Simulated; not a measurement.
# Te3As2 (100): surface energy and levels, part 2 of 4

The task, for Te3As2: compute energy, relaxation and work function or band edges of the (100) face.

DFT PBEsol, scalar-relativistic, plane waves, PAW.

## (4) Changing settings: ecutrho_ratio 12, occupations.method tetrahedron_uncorrected, n_extra_bands 2, width left out

The input, input.yaml:

```yaml
crystal:
  lattice:
    - [4.0254339195, 0.0, 0.0]
    - [0.0, 9.7419991939, 0.0]
    - [0.0, 0.0, 25.8147979663]
  atoms:
    - { symbol: As, position: [0.5, 0.4299089692, 0.2905310361] }
    - { symbol: Te, position: [0.5, 0.9427575932, 0.2948605843] }
    - { symbol: As, position: [0.0, 0.1104152716, 0.336851647] }
    - { symbol: Te, position: [0.0, 0.6254159214, 0.346582495] }
    - { symbol: Te, position: [0.5, 0.2970231229, 0.3810652738] }
    - { symbol: As, position: [0.5, 0.8120237726, 0.3907961218] }
    - { symbol: Te, position: [0.0, 0.979681451, 0.4327871845] }
    - { symbol: As, position: [0.0, 0.492530075, 0.4371167327] }
    - { symbol: Te, position: [0.5, 0.6414817435, 0.4839968737] }
    - { symbol: Te, position: [0.5, 0.2033963449, 0.5160031263] }
    - { symbol: As, position: [0.0, 0.3523480134, 0.5628832673] }
    - { symbol: Te, position: [0.0, 0.8651966374, 0.5672128155] }
    - { symbol: As, position: [0.5, 0.0328543159, 0.6092038782] }
    - { symbol: Te, position: [0.5, 0.5478549656, 0.6189347262] }
    - { symbol: Te, position: [0.0, 0.2194621671, 0.653417505] }
    - { symbol: As, position: [0.0, 0.7344628168, 0.663148353] }
    - { symbol: Te, position: [0.5, 0.9021204953, 0.7051394157] }
    - { symbol: As, position: [0.5, 0.4149691192, 0.7094689639] }
basis:
  ecutwfc: 420
  ecutrho_ratio: 12
kpoints:
  mp_grid: { grid: [9, 4, 1] }
hamiltonian:
  xc: pbesol
scf:
  occupations: { method: tetrahedron_uncorrected }
  n_extra_bands: 2
output:
  forces: true
  eigenvalues: true
  stress: true
efield:
  axis: 3
  dipole_correction: true
  ramp_width: 0.04
```

On the command line:

```
$ dft run input.yaml --threads 2 --pin off --max-ram 5120MiB --backend cpu --events-out ev --progress --plain --runs-dir out
```

The log of the run:

```text
Warning: RAYON_NUM_THREADS=2 ignored (pool sized by the plan → 2); use --threads N
scf.n_extra_bands = 2 over 140 filled bands (N_el = 280.0): the run solves 142 bands
Engine: dft, x86_64-unknown-linux-gnu
Pseudopotentials: kind: paw
Pseudopotential: As, paw, valence charge 15, recommended cutoff 420 eV (normal), As.paw
Pseudopotential: Te, paw, valence charge 16, recommended cutoff 420 eV (normal), Te.paw
Functional definition: PBEsol
  exchange = pbesol_x
  correlation = pbesol_c
Crystal: 18 atoms, lattice volume = 1012.347 Å³
Basis set: ecut = 420 eV, 19843 PW (Γ), exchange–correlation on 96×240×600 points (8 copies of the dense FFT grid, shifted against one another)
Bands: 142, of which v1, the nominal top of the filled ones, is band 140 counted from 1 (139 counted from 0)
Symmetry: 2 space group operations
k-points: 15 of 36 (time reversal used)
Non-local potential: As, projectors of the file, l = 0: 2, l = 1: 2, l = 2: 3, l = 3: 1
Non-local potential: Te, projectors of the file, l = 0: 2, l = 1: 2, l = 2: 2, l = 3: 2
PAW form: soft (Blöchl's): semilocal exchange-correlation on the pseudo side does not see the compensation charge
PAW frozen core: As, regenerated for the run's functional, and the local potential with it (the file was generated under x = pbe(κ = 0.804, μ = 0.2195149727645171), c = pbe(β = 0.06672455060314922))
PAW frozen core: Te, regenerated for the run's functional, and the local potential with it (the file was generated under x = pbe(κ = 0.804, μ = 0.2195149727645171), c = pbe(β = 0.06672455060314922))
PAW one-centre angular grid: As, 590 points (default); XC on 64 Gauss nodes
PAW one-centre angular grid: Te, 590 points (default); XC on 64 Gauss nodes
Initial density: superposition of atomic densities (neutral atoms: chi_scale 0, normalization atom), corrected by the library's trained network
Initial wavefunctions: pseudopotential atomic-orbital guess
Functional: x = pbesol(κ = 0.804, μ = 0.12345679012345678), c = pbesol(β = 0.046)
SCF iter   1: F=—  HF=-107515.936624 eV  |F-HF|=—  |Δ(HF+E_count)|=         —  Δρ=2.33e-3  dr2=3.66e-1  ethr=1.77e-3  p=-0.000 e·Å  D=-2.62e-11 V/Å  ΔV_dip=0.00 eV  dr2_dipole=1.73e-7  V_vac-E_F(+/−)=4.40/4.40 eV  ⟨swp⟩=7.8  Hψ=9665  notcnv=0
efield: sawtooth ramp at fractional position 0.9800 (placed from the atoms, in the widest stretch of the axis that holds none; the zero of the levels goes with the place), width 0.0400; the density the first Hamiltonian is built on has a dipole p = -0.000 e·Å; the dipole correction subtracts the counter field D = -2.62e-11 V/Å, which shifts the + side's vacuum level by +0.00 eV against the − side's; the planar-averaged density in the ramp window peaks in size at 1.0e-5 e/Å³
preconditioner: auto → none  [metal: no gap  n_scr=198 (ndim 8)  ℏωp=11.7 eV  f_vac=0.485  sad-step TF]
SCF iter   2: F=—  HF=-107515.903688 eV  |F-HF|=—  |Δ(HF+E_count)|=   3.29e-2  Δρ=1.27e-3  dr2=1.08e-1  ethr=1.31e-4  p=0.000 e·Å  D=1.06e-9 V/Å  ΔV_dip=-0.00 eV  dr2_dipole=9.98e-8  V_vac-E_F(+/−)=4.38/4.38 eV  ⟨swp⟩=1.9  Hψ=2822  notcnv=0  κ⁻¹=1.0e0(r=1)
SCF iter   3: F=—  HF=-107515.902464 eV  |F-HF|=—  |Δ(HF+E_count)|=   1.22e-3  Δρ=7.78e-4  dr2=5.65e-2  ethr=3.84e-5  p=0.002 e·Å  D=3.11e-4 V/Å  ΔV_dip=-0.01 eV  dr2_dipole=1.04e-3  V_vac-E_F(+/−)=4.45/4.46 eV  ⟨swp⟩=3.4  Hψ=2724  notcnv=0  κ⁻¹=9.9e-2(r=2)
SCF iter   4: F=—  HF=-107515.902500 eV  |F-HF|=—  |Δ(HF+E_count)|=   3.61e-5  Δρ=7.48e-4  dr2=1.62e-1  ethr=2.02e-5  p=-0.018 e·Å  D=-3.14e-3 V/Å  ΔV_dip=0.08 eV  dr2_dipole=1.00e-1  V_vac-E_F(+/−)=4.47/4.39 eV  ⟨swp⟩=4.2  Hψ=2659  notcnv=0  defer=1  κ⁻¹=4.2e-2(r=3)
SCF iter   5: F=—  HF=-107515.904257 eV  |F-HF|=—  |Δ(HF+E_count)|=   1.76e-3  Δρ=8.42e-4  dr2=2.21e-1  ethr=2.02e-5  p=0.021 e·Å  D=3.79e-3 V/Å  ΔV_dip=-0.10 eV  dr2_dipole=1.44e-1  V_vac-E_F(+/−)=4.38/4.48 eV  ⟨swp⟩=3.0  Hψ=2765  notcnv=0  κ⁻¹=4.4e-3(r=4)
SCF iter   6: F=—  HF=-107515.898117 eV  |F-HF|=—  |Δ(HF+E_count)|=   6.14e-3  Δρ=2.78e-4  dr2=5.76e-3  ethr=2.02e-5  p=-0.000 e·Å  D=-8.44e-5 V/Å  ΔV_dip=0.00 eV  dr2_dipole=7.01e-5  V_vac-E_F(+/−)=4.47/4.47 eV  ⟨swp⟩=3.1  Hψ=2743  notcnv=0  κ⁻¹=1.2e-3(r=5)
SCF iter   7: F=—  HF=-107515.897817 eV  |F-HF|=—  |Δ(HF+E_count)|=   3.00e-4  Δρ=1.30e-4  dr2=7.44e-4  ethr=2.06e-6  p=0.000 e·Å  D=8.61e-6 V/Å  ΔV_dip=-0.00 eV  dr2_dipole=2.44e-7  V_vac-E_F(+/−)=4.46/4.46 eV  ⟨swp⟩=3.1  Hψ=2705  notcnv=0  defer=1  κ⁻¹=4.1e-4(r=6)
SCF iter   8: F=—  HF=-107515.897857 eV  |F-HF|=—  |Δ(HF+E_count)|=   3.96e-5  Δρ=7.17e-5  dr2=3.15e-4  ethr=2.66e-7  p=-0.000 e·Å  D=-5.01e-6 V/Å  ΔV_dip=0.00 eV  dr2_dipole=2.55e-9  V_vac-E_F(+/−)=4.46/4.46 eV  ⟨swp⟩=3.4  Hψ=2774  notcnv=0  κ⁻¹=1.5e-4(r=7)
SCF iter   9: F=—  HF=-107515.897855 eV  |F-HF|=—  |Δ(HF+E_count)|=   1.68e-6  Δρ=3.48e-5  dr2=5.86e-5  ethr=1.12e-7  p=0.000 e·Å  D=2.64e-6 V/Å  ΔV_dip=-0.00 eV  dr2_dipole=1.25e-8  V_vac-E_F(+/−)=4.47/4.47 eV  ⟨swp⟩=3.3  Hψ=2659  notcnv=0  κ⁻¹=3.3e-5(r=8)
SCF iter  10: F=—  HF=-107515.897870 eV  |F-HF|=—  |Δ(HF+E_count)|=   1.44e-5  Δρ=2.14e-5  dr2=2.77e-5  ethr=2.09e-8  p=-0.000 e·Å  D=-1.98e-6 V/Å  ΔV_dip=0.00 eV  dr2_dipole=1.68e-9  V_vac-E_F(+/−)=4.47/4.47 eV  ⟨swp⟩=3.3  Hψ=2743  notcnv=0  κ⁻¹=1.8e-5(r=8)
SCF iter  11: F=—  HF=-107515.897869 eV  |F-HF|=—  |Δ(HF+E_count)|=   8.94e-7  Δρ=9.71e-6  dr2=1.86e-6  ethr=9.88e-9  p=0.000 e·Å  D=1.56e-7 V/Å  ΔV_dip=-0.00 eV  dr2_dipole=2.78e-12  V_vac-E_F(+/−)=4.47/4.47 eV  ⟨swp⟩=3.1  Hψ=2653  notcnv=0  κ⁻¹=1.2e-6(r=8)
SCF iter  12: F=—  HF=-107515.897870 eV  |F-HF|=—  |Δ(HF+E_count)|=   7.54e-7  Δρ=3.60e-6  dr2=5.33e-7  ethr=6.63e-10  p=0.000 e·Å  D=2.51e-7 V/Å  ΔV_dip=-0.00 eV  dr2_dipole=8.61e-10  V_vac-E_F(+/−)=4.47/4.47 eV  ⟨swp⟩=3.4  Hψ=2868  notcnv=0  κ⁻¹=7.4e-7(r=8)
SCF iter  13: F=—  HF=-107515.897870 eV  |F-HF|=—  |Δ(HF+E_count)|=   1.07e-7  Δρ=3.29e-6  dr2=8.41e-7  ethr=1.90e-10  p=0.000 e·Å  D=1.76e-7 V/Å  ΔV_dip=-0.00 eV  dr2_dipole=2.38e-11  V_vac-E_F(+/−)=4.47/4.47 eV  ⟨swp⟩=3.8  Hψ=2756  notcnv=0  defer=1  κ⁻¹=8.9e-7(r=8)
SCF iter  14: F=-107515.897870 eV  HF=-107515.897870 eV  |F-HF|=7.44e-8  |Δ(HF+E_count)|=   4.84e-8  Δρ=1.14e-6  dr2=8.67e-8  ethr=3.57e-11  p=-0.000 e·Å  D=-9.40e-7 V/Å  ΔV_dip=0.00 eV  dr2_dipole=8.74e-9  V_vac-E_F(+/−)=4.47/4.47 eV  ⟨swp⟩=3.0  Hψ=7670  notcnv=0
SCF 1 converged in 14 iterations: F = -107515.897870 eV  dr2 = 8.67e-8
SCF converged after 14 iterations
Stability not checked: this state was not tested for a lower state beside it, because the mixer in use, unlike msr1, does not test its closes by its own steps (another_mixer; see scf.mixing.algorithm and scf.lower_state_search)
Free energy (F): -107515.897870 eV
Harris-Foulkes:  -107515.897870 eV  (|F-HF|=7.44e-8)
Internal energy: -107515.897848 eV  (E = F + TS)
E sigma→0 (E₀):  -107515.897870 eV
Entropy (-TS):   -0.000022 eV (-0.001 meV/atom)
Fermi energy:    2.505180 eV
Dipole field:    D = 0.000055 V/Å  (p = 0.000307 e·Å, saw-weighted, corrected)
Work function:   Φ+ = 4.4642 eV   Φ− = 4.4656 eV
Levels:          The Fermi level and band energies are counted from a zero that moves with the ramp; work functions are not
--- Per-component energies (eV) ---
  E_band       = -6509.002159
  E_kinetic    = 2616.807914
  E_local      = -237945.794957  (includes V_loc(G=0)·N_el)
  E_nonlocal   = -8429.222691
  E_hartree    = 120426.533163
  E_xc         = -1857.230789
  E_vxc        = -1666.534093  (∫ρ·V_xc dr)
  E_paw        = -60180.535261  (= ΣΔE_a)
  E_vpaw       = -1937.257144  (= ΣTr[D̂ρ^β])
  E_aug_tail   = -0.000012  (compensation charges beyond the density's cutoff)
  E_efield     = 0.000000  (sawtooth field / dipole correction)
  E_vefield    = 0.000000  (∫n·V_field dr)
  E_ewald      = 77842.065205
  E_core_change = 11.479581  (= ΣΔE_core)
  E_smearing   = -0.000022  (= −TS)
  E_closure    = -0.000000  (closes the sum)
  Σ components = -107515.897870   (vs F -107515.897870, Δ=0.00e0)
--- Forces (eV/Å), atoms counted from 1 ---
  atom   1  As     0.00000000    -0.06425233     1.32134839
  atom   2  Te     0.00000000     0.01945287     0.21690587
  atom   3  As     0.00000000    -0.08113197     0.11395098
  atom   4  Te     0.00000000    -0.27029736    -0.44039816
  atom   5  Te     0.00000000     0.45571310    -0.55531444
  atom   6  As     0.00000000    -0.24224344    -0.30212304
  atom   7  Te     0.00000000     0.31327882    -0.03943846
  atom   8  As     0.00000000    -0.28577319    -0.14388471
  atom   9  Te     0.00000000     0.22377364     0.15988072
  atom  10  Te     0.00000000    -0.22375995    -0.15986749
  atom  11  As     0.00000000     0.28576135     0.14385522
  atom  12  Te     0.00000000    -0.31327087     0.03943097
  atom  13  As     0.00000000     0.24225856     0.30211703
  atom  14  Te     0.00000000    -0.45569513     0.55531453
  atom  15  Te     0.00000000     0.27031263     0.44042387
  atom  16  As     0.00000000     0.08111284    -0.11393522
  atom  17  Te     0.00000000    -0.01945464    -0.21690549
  atom  18  As     0.00000000     0.06421728    -1.32137089
  max |Σ_I F_I| component: 1.03e-5 eV/Å
--- Stress (GPa, compression-positive) ---
       -0.512995       0.000000       0.000000
        0.000000      -0.572604       0.243147
        0.000000       0.243147      -1.341078
  P = ⅓ Tr σ = -0.8089 GPa (-8.089 kbar)
--- Band table (eV; the first three rows and the last of 15) ---
  k-point 0: bands = ["-34.9261", "-34.9261", "-34.9142", "-34.9142", "-34.8839", "-34.8838", "-34.8529", "-34.8528", "-34.8520", "-34.8519", "-34.7768", "-34.7707", "-34.7635", "-34.7621", "-34.7571", "-34.7557", "-34.7348", "-34.7343", "-34.7291", "-34.7290", "-34.7286", "-34.7285", "-34.7276", "-34.7273", "-34.6671", "-34.6670", "-34.6538", "-34.6534", "-34.6416", "-34.6414", "-34.6310", "-34.6308", "-34.6069", "-34.6069", "-34.5910", "-34.5910", "-34.5364", "-34.5363", "-34.5333", "-34.5333", "-34.3957", "-34.3957", "-34.3885", "-34.3885", "-34.3827", "-34.3827", "-34.3687", "-34.3687", "-34.3653", "-34.3653", "-33.9714", "-33.9709", "-33.9688", "-33.9684", "-33.9494", "-33.9476", "-33.9420", "-33.9420", "-33.9380", "-33.9379", "-33.9363", "-33.9361", "-33.9330", "-33.9327", "-33.9235", "-33.9235", "-33.9167", "-33.9167", "-33.9130", "-33.9130", "-33.8804", "-33.8804", "-33.8759", "-33.8759", "-33.8749", "-33.8749", "-33.8599", "-33.8599", "-33.8596", "-33.8596", "-33.4249", "-33.4249", "-33.4146", "-33.4146", "-33.4126", "-33.4126", "-33.3885", "-33.3885", "-33.3882", "-33.3882", "-11.7719", "-11.5905", "-10.7431", "-10.6926", "-10.1565", "-10.1153", "-9.6821", "-9.4397", "-9.1411", "-9.0676", "-7.7917", "-7.5224", "-7.2423", "-7.1984", "-6.8889", "-6.7690", "-6.0028", "-5.4195", "-3.3210", "-2.5544", "-2.0335", "-1.6938", "-1.4878", "-1.4494", "-1.4174", "-1.2456", "-1.0194", "-0.8356", "-0.6724", "-0.4303", "-0.3485", "-0.2228", "-0.0744", "0.0649", "0.0765", "0.1354", "0.3308", "0.3349", "0.4337", "0.7922", "0.8748", "0.9607", "1.0076", "1.1277", "1.4247", "1.4570", "1.4966", "1.7614", "2.2670", "2.3436", "2.6815", "3.0948"]
  k-point 1: bands = ["-34.9261", "-34.9261", "-34.9142", "-34.9142", "-34.8839", "-34.8838", "-34.8529", "-34.8528", "-34.8520", "-34.8519", "-34.7768", "-34.7707", "-34.7635", "-34.7621", "-34.7571", "-34.7557", "-34.7348", "-34.7343", "-34.7291", "-34.7290", "-34.7286", "-34.7285", "-34.7276", "-34.7273", "-34.6671", "-34.6670", "-34.6538", "-34.6534", "-34.6416", "-34.6413", "-34.6310", "-34.6308", "-34.6069", "-34.6069", "-34.5910", "-34.5910", "-34.5364", "-34.5363", "-34.5333", "-34.5333", "-34.3957", "-34.3957", "-34.3885", "-34.3885", "-34.3827", "-34.3827", "-34.3687", "-34.3687", "-34.3653", "-34.3653", "-33.9714", "-33.9709", "-33.9688", "-33.9684", "-33.9494", "-33.9476", "-33.9420", "-33.9420", "-33.9379", "-33.9379", "-33.9363", "-33.9361", "-33.9330", "-33.9327", "-33.9235", "-33.9235", "-33.9167", "-33.9167", "-33.9130", "-33.9130", "-33.8804", "-33.8804", "-33.8759", "-33.8759", "-33.8749", "-33.8749", "-33.8599", "-33.8599", "-33.8596", "-33.8596", "-33.4249", "-33.4249", "-33.4146", "-33.4146", "-33.4126", "-33.4126", "-33.3885", "-33.3885", "-33.3882", "-33.3882", "-11.7038", "-11.5406", "-11.0334", "-10.8625", "-10.0066", "-9.8879", "-9.5375", "-9.4367", "-9.1120", "-8.9779", "-7.9012", "-7.7641", "-7.5901", "-7.4963", "-6.5309", "-6.3090", "-6.0208", "-5.5017", "-3.2217", "-2.6063", "-2.0657", "-1.8429", "-1.5719", "-1.3743", "-1.3462", "-1.1894", "-0.9900", "-0.8538", "-0.7084", "-0.5238", "-0.4891", "-0.3647", "-0.3141", "-0.0083", "0.1759", "0.2642", "0.3120", "0.6254", "0.8023", "0.8627", "0.8820", "1.0156", "1.0762", "1.1427", "1.4021", "1.5438", "1.6277", "1.7611", "2.2034", "2.4308", "2.8390", "2.9364"]
  k-point 2: bands = ["-34.9261", "-34.9261", "-34.9142", "-34.9142", "-34.8839", "-34.8838", "-34.8529", "-34.8528", "-34.8520", "-34.8519", "-34.7768", "-34.7707", "-34.7635", "-34.7621", "-34.7571", "-34.7557", "-34.7348", "-34.7343", "-34.7291", "-34.7290", "-34.7287", "-34.7285", "-34.7276", "-34.7273", "-34.6671", "-34.6670", "-34.6538", "-34.6534", "-34.6416", "-34.6413", "-34.6310", "-34.6308", "-34.6069", "-34.6069", "-34.5910", "-34.5910", "-34.5364", "-34.5363", "-34.5333", "-34.5333", "-34.3957", "-34.3957", "-34.3885", "-34.3885", "-34.3827", "-34.3827", "-34.3687", "-34.3687", "-34.3653", "-34.3653", "-33.9714", "-33.9709", "-33.9688", "-33.9684", "-33.9494", "-33.9476", "-33.9420", "-33.9420", "-33.9380", "-33.9379", "-33.9363", "-33.9361", "-33.9330", "-33.9327", "-33.9235", "-33.9235", "-33.9167", "-33.9167", "-33.9130", "-33.9130", "-33.8804", "-33.8804", "-33.8759", "-33.8759", "-33.8749", "-33.8749", "-33.8599", "-33.8599", "-33.8596", "-33.8596", "-33.4249", "-33.4249", "-33.4146", "-33.4146", "-33.4126", "-33.4126", "-33.3885", "-33.3885", "-33.3882", "-33.3882", "-11.5589", "-11.5209", "-11.2213", "-11.0635", "-9.9014", "-9.7859", "-9.4893", "-9.2967", "-8.9030", "-8.8722", "-8.2512", "-8.1733", "-7.6388", "-7.5214", "-6.2637", "-6.1886", "-5.8317", "-5.7090", "-3.0205", "-2.8339", "-2.0553", "-1.8356", "-1.5359", "-1.3953", "-1.2161", "-1.1519", "-1.0545", "-1.0458", "-0.9281", "-0.7118", "-0.5630", "-0.4532", "-0.0553", "0.1298", "0.2189", "0.3450", "0.4464", "0.6601", "0.7845", "0.7919", "0.8888", "1.0635", "1.0857", "1.2041", "1.5195", "1.7694", "1.8014", "2.0170", "2.2670", "2.5594", "2.6771", "2.7271"]
  k-point 14: bands = ["-34.9258", "-34.9258", "-34.9142", "-34.9142", "-34.8846", "-34.8846", "-34.8533", "-34.8533", "-34.8487", "-34.8487", "-34.7757", "-34.7696", "-34.7641", "-34.7626", "-34.7574", "-34.7558", "-34.7319", "-34.7318", "-34.7306", "-34.7305", "-34.7253", "-34.7252", "-34.7240", "-34.7239", "-34.6679", "-34.6678", "-34.6538", "-34.6535", "-34.6414", "-34.6413", "-34.6305", "-34.6303", "-34.6069", "-34.6069", "-34.5918", "-34.5918", "-34.5363", "-34.5363", "-34.5302", "-34.5302", "-34.3931", "-34.3931", "-34.3892", "-34.3891", "-34.3808", "-34.3807", "-34.3682", "-34.3682", "-34.3647", "-34.3647", "-33.9713", "-33.9709", "-33.9709", "-33.9705", "-33.9491", "-33.9473", "-33.9424", "-33.9424", "-33.9422", "-33.9422", "-33.9375", "-33.9374", "-33.9323", "-33.9320", "-33.9232", "-33.9232", "-33.9174", "-33.9174", "-33.9117", "-33.9117", "-33.8799", "-33.8799", "-33.8767", "-33.8767", "-33.8745", "-33.8745", "-33.8619", "-33.8618", "-33.8594", "-33.8594", "-33.4246", "-33.4246", "-33.4148", "-33.4148", "-33.4126", "-33.4125", "-33.3886", "-33.3885", "-33.3879", "-33.3878", "-10.1554", "-10.1427", "-9.8488", "-9.8252", "-9.4765", "-9.4326", "-9.2713", "-9.2433", "-8.8074", "-8.8027", "-8.1288", "-8.0918", "-7.8175", "-7.7547", "-7.4424", "-7.4042", "-7.0091", "-6.9783", "-3.2263", "-3.1698", "-2.9910", "-2.8661", "-2.8175", "-2.6760", "-2.5378", "-2.4046", "-1.8455", "-1.8241", "-1.5192", "-1.4855", "-1.3238", "-1.2151", "-0.9199", "-0.7577", "-0.5747", "-0.5692", "-0.4090", "-0.3368", "-0.1200", "-0.1090", "0.0765", "0.1092", "1.0516", "1.0677", "1.2066", "1.2448", "1.3629", "1.6191", "2.0459", "2.0815", "2.4696", "2.5989"]
```

Wall time 89 s (2 threads of Intel Xeon 6975P-C (Granite Rapids), shared host); peak memory 4 GiB.

| run | ending | energy change | gap (eV) | force (eV/Å) | cycles | time |
| --- | --- | --- | --- | --- | --- | --- |
| step 3 | converged | 0 | 0.00 | 1.32 | 9 | 1.7 min |
| variant | converged | +0.7 meV/atom (σ→0) | 0.00 | 1.32 | 14 | 89 s |

Changing the numerical grids, smearing and band count moves the energy by +0.7 meV/atom (σ→0 values).

(Part 2 of 4 ends here.)
